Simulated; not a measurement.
# GeH₅ (doublet): one geometry, many settings at distance H1–H2 along a hydrogen transfer = 0.745 Å

What do other methods and options give for GeH₅ (doublet) at this geometry, and how long do they take?

The runs use an electronic-structure code, Gaussian basis; the settings change from run to run.

8 further runs of the same task are left out: 7 that didn't finish, 1 set aside as unsound or not needed.

### 1 The system

The geometry derives from fragments relaxed apart (PBE0/def2-TZVP) and kept rigid, so it is no stationary point. A hydrogen atom is moved between rigid fragments. No spin-orbit coupling is included. The filled d shell of Ge may be among the frozen orbitals whatever the setting's name suggests; the logs give the count.

6 atoms, charge 0, spin multiplicity 2.

Atoms are counted from 1 here; the program's logs count them from 0.

Bond lengths: H1–H2 0.745 Å, H2–Ge3 1.894 Å, Ge3–H4 1.539 Å, Ge3–H5 1.539 Å, Ge3–H6 1.539 Å. Angles: H1–H2–Ge3 180.0°, H2–Ge3–H4 107.7°, H2–Ge3–H5 107.7°, H2–Ge3–H6 107.7°, H4–Ge3–H5 111.2°, H4–Ge3–H6 111.2°, H5–Ge3–H6 111.2°.

### 2 CCSD(T) on UHF/6-31G*

in.yaml reads:

```yaml
crystal:
  periodic: [false, false, false]
  atoms:
    - {symbol: H, position_ang: [-2.598425, 0.000000, -0.000001]}
    - {symbol: H, position_ang: [-1.853425, 0.000000, -0.000001]}
    - {symbol: Ge, position_ang: [0.040575, 0.000000, 0.000000]}
    - {symbol: H, position_ang: [0.509243, -1.465915, 0.000000]}
    - {symbol: H, position_ang: [0.509243, 0.732957, -1.269519]}
    - {symbol: H, position_ang: [0.509243, 0.732957, 1.269520]}
basis:
  gaussian: {orbitals: "6-31G*"}
magnetization: {spin_polarized: true, initial_magnetization: 1}
correlation: {method: ccsd_t, electrons: outside_noble_gas}
scf: {lower_state_search: full}
output: {forces: true}
```

Launch:

```sh
dft run in.yaml --threads 1 --pin off --events-out ev --progress --plain --max-ram 2393MiB
```

Standard output (excerpt; [...] marks lines left out):

```text
Functional definition: HF
  name "HF"
  cite "Fock, Z. Phys. 61, 126 (1930) doi:10.1007/BF01340294"
  parent pbe
[...]
470 factors; integrals over basis functions are off by at most 9.4e-4 eV
[...]
mean field -56541.63447526 eV, -2077.8667416693 hartree, gradient 2.7e-6 eV, S^2 0.763775; 3 other end points of the search recorded, 0 dependent functions left out
14 core orbitals not correlated: weight in the atoms' cores, before any rotation towards them, 1.000 or more for the frozen orbitals, at most 0.000 for the correlated occupied ones
reference -56541.63447526 eV, -2077.8667416693 hartree; 5, 4 occupied and 26, 27 virtual orbitals, 470 factors
second order -2.44857892 eV of doubles, -0.00000000 eV of singles
cycle   1  -2.98925862 eV  change   -5.4e-1 eV  update   6.1e-2
[...]
cycle  10  -3.25411416 eV  change   -3.2e-6 eV  update   2.1e-6
perturbative correction -0.05944743 eV, -0.0021846528 hartree
[...]
Total energy: -56544.94803685 eV, -2077.9885128118 hartree
Atom 0 at    -2.598425     0.000000    -0.000001 Å, force    -1.813326     0.000000    -0.000001 eV/Å
Atom 1 at    -1.853425     0.000000    -0.000001 Å, force    -0.000375    -0.000000     0.000000 eV/Å
Atom 2 at     0.040575     0.000000     0.000000 Å, force     1.326010    -0.000006     0.000000 eV/Å
Atom 3 at     0.509243    -1.465915     0.000000 Å, force     0.162562    -0.321176     0.000000 eV/Å
Atom 4 at     0.509243     0.732957    -1.269519 Å, force     0.162564     0.160591    -0.278151 eV/Å
Atom 5 at     0.509243     0.732957     1.269520 Å, force     0.162564     0.160591     0.278151 eV/Å
Dipole moment:    -0.063640     0.000000    -0.000000 e Å
```

Wall time 3 s (1 thread of Intel Xeon Platinum 8259CL at 2.50GHz, shared host).

From the report: ⟨S²⟩ of the determinant 0.764 (pure doublet: 0.75); correlation -3.3136 eV; T1 0.015; largest double amplitude 0.04.

### 3 BCCD(T)/6-31G

in.yaml: that of step 2 with these lines changed.

```diff
@@ -10,6 +10,6 @@
 basis:
-  gaussian: {orbitals: "6-31G*"}
+  gaussian: {orbitals: 6-31G}
 magnetization: {spin_polarized: true, initial_magnetization: 1}
-correlation: {method: ccsd_t, electrons: outside_noble_gas}
-scf: {lower_state_search: full}
-output: {forces: true}
+hamiltonian: {xc: {name: r2SCAN}, pseudopotentials: {relativity: none}}
+correlation: {method: bccd_t, electrons: valence}
+scf: {omitted_lower_state_checks: [cluster_reference]}
```

Same command.

Standard output (excerpt; [...] marks lines left out):

```text
Functional definition: r2SCAN
  name "r2SCAN"
  cite "Furness, Kaplan, Ning, Perdew & Sun, J. Phys. Chem. Lett. 11, 8208 (2020) doi:10.1021/acs.jpclett.0c02405"
  cite "Furness, Kaplan, Ning, Perdew & Sun, J. Phys. Chem. Lett. 11, 9248 (2020) doi:10.1021/acs.jpclett.0c03077"
  parent r2scan
[...]
410 factors; integrals over basis functions are off by at most 1.0e-3 eV
[...]
mean field -56586.41725579 eV, -2079.5124784991 hartree, gradient 1.5e-6 eV, S^2 0.755597; 0 other end points of the search recorded, 0 dependent functions left out
9 core orbitals not correlated: weight in the atoms' cores, before any rotation towards them, 1.000 or more for the frozen orbitals, at most 0.000 for the correlated occupied ones
reference -56539.69410291 eV, -2077.7954343010 hartree; 10, 9 occupied and 20, 21 virtual orbitals, 410 factors
second order -6.32533581 eV of doubles, -0.20944249 eV of singles
cycle   1  -6.44206726 eV  change    8.6e-2 eV  update   5.9e-2
[...]
cycle   9  -6.75743434 eV  change    7.4e-6 eV  update   1.6e-5
perturbative correction -0.07977041 eV, -0.0029315087 hartree
Total energy: -56546.53130767 eV, -2078.0466969412 hartree
Checks for a lower state left out: cluster_reference
```

Wall time 3.7 s (1 thread of Intel Xeon Platinum 8259CL at 2.50GHz, shared host).

From the report: ⟨S²⟩ of the determinant 0.756 (pure doublet: 0.75); correlation -6.8372 eV; largest double amplitude 0.04.

### 4 BCCD(T) on ROHF/cc-pVDZ

in.yaml: that of step 3 with these lines changed.

```diff
@@ -10,6 +10,6 @@
 basis:
-  gaussian: {orbitals: 6-31G}
-magnetization: {spin_polarized: true, initial_magnetization: 1}
-hamiltonian: {xc: {name: r2SCAN}, pseudopotentials: {relativity: none}}
-correlation: {method: bccd_t, electrons: valence}
-scf: {omitted_lower_state_checks: [cluster_reference]}
+  gaussian: {orbitals: cc-pVDZ}
+magnetization: {spin_polarized: false, initial_magnetization: 1}
+correlation: {method: bccd_t, electrons: outside_noble_gas}
+accuracy: high
+output: {forces: true}
```

Same command.

Standard output (excerpt; [...] marks lines left out):

```text
Functional definition: HF
  name "HF"
  cite "Fock, Z. Phys. 61, 126 (1930) doi:10.1007/BF01340294"
  parent pbe
[...]
1118 factors; integrals over basis functions are off by at most 4.5e-9 eV
[...]
mean field -56548.69836388 eV, -2078.1263347882 hartree, gradient 3.0e-8 eV, S^2 0.750000; 0 other end points of the search recorded, 0 dependent functions left out
14 core orbitals not correlated: weight in the atoms' cores, before any rotation towards them, 0.999 or more for the frozen orbitals, at most 0.000 for the correlated occupied ones
reference -56548.69836388 eV, -2078.1263347882 hartree; 5, 4 occupied and 33, 34 virtual orbitals, 1118 factors
second order -3.40572417 eV of doubles, -0.05201831 eV of singles
cycle   1  -4.13998901 eV  change   -6.8e-1 eV  update   5.9e-2
[...]
cycle  20  -4.37442078 eV  change   1.7e-10 eV  update   1.1e-9
perturbative correction -0.07525903 eV, -0.0027657183 hartree
[...]
Total energy: -56553.14804369 eV, -2078.2898575052 hartree
Atom 0 at    -2.598425     0.000000    -0.000001 Å, force    -2.353960    -0.000000    -0.000001 eV/Å
Atom 1 at    -1.853425     0.000000    -0.000001 Å, force     0.744775     0.000000     0.000000 eV/Å
Atom 2 at     0.040575     0.000000     0.000000 Å, force     1.311628    -0.000007     0.000000 eV/Å
Atom 3 at     0.509243    -1.465915     0.000000 Å, force     0.099184    -0.125984     0.000000 eV/Å
Atom 4 at     0.509243     0.732957    -1.269519 Å, force     0.099187     0.062995    -0.109110 eV/Å
Atom 5 at     0.509243     0.732957     1.269520 Å, force     0.099187     0.062995     0.109110 eV/Å
Dipole moment:    -0.067869     0.000000    -0.000000 e Å
```

Wall time 12 s (1 thread of Intel Xeon Platinum 8259CL at 2.50GHz, shared host); peak memory 0.33 GiB.

From the report: correlation -4.4497 eV; largest double amplitude 0.03.

### 5 CASSCF(7,5)/6-31G*

in.yaml: that of step 4 with these lines changed.

```diff
@@ -10,6 +10,6 @@
 basis:
-  gaussian: {orbitals: cc-pVDZ}
+  gaussian: {orbitals: "6-31G*"}
 magnetization: {spin_polarized: false, initial_magnetization: 1}
-correlation: {method: bccd_t, electrons: outside_noble_gas}
+correlation: {active_space: {window: {electrons: 7, orbitals: 5}}}
 accuracy: high
-output: {forces: true}
+scf: {lower_state_search: light}
```

Same command.

Standard output (excerpt; [...] marks lines left out):

```text
Functional definition: HF
  name "HF"
  cite "Fock, Z. Phys. 61, 126 (1930) doi:10.1007/BF01340294"
  parent pbe
[...]
868 factors; integrals over basis functions are off by at most 4.1e-9 eV
[...]
mean field -56541.52820108 eV, -2077.8628361652 hartree, gradient 3.2e-8 eV, S^2 0.750000; 0 other end points of the search recorded, 0 dependent functions left out
reference -56541.52820108 eV, -2077.8628361652 hartree; 19, 18 occupied and 26, 27 virtual orbitals, 868 factors
state -56542.06381388 eV, -2077.8825195729 hartree
[...]
Total energy: -56542.06381388 eV, -2077.8825195729 hartree
```

Run time: 14 s. Hardware: 1 thread of Intel Xeon Platinum 8259CL at 2.50GHz, shared host.

From the report: 50 determinants; active occupations 2.00, 2.00, 1.98, 1.00, 0.02.

### 6 All runs side by side

Where basis and cores are those of an earlier UCCSDT(Q)/cc-pVDZ run (-56553.1712 eV), and the state is the same kind, the miss against it is given.

| level | correlated | functions | energy (eV) | from UCCSDT(Q) (meV) | time |
| --- | --- | --- | --- | --- | --- |
| CCSD(T) on UHF/6-31G* | outside noble gas | 45 | -56544.9480 |  | 3 s |
| BCCD(T)/6-31G (on r2SCAN orbitals) | valence | 39 | -56546.5313 |  | 3.7 s |
| BCCD(T) on ROHF/cc-pVDZ | outside noble gas | 52 | -56553.1480 | 23.2 | 12 s |
| CASSCF(7,5)/6-31G* |  | 45 | -56542.0638 |  | 14 s |

### 7 Summary of results

```
quantity                       value
    runs                           4
quickest  CCSD(T) on UHF/6-31G*, 3 s
 slowest    CASSCF(7,5)/6-31G*, 14 s
```

Total energies in different bases, with other cores or another treatment of relativity can't be set against each other. CASSCF(7,5)/6-31G* took 4 times as long as CCSD(T) on UHF/6-31G*; the jobs differ in more than the method.
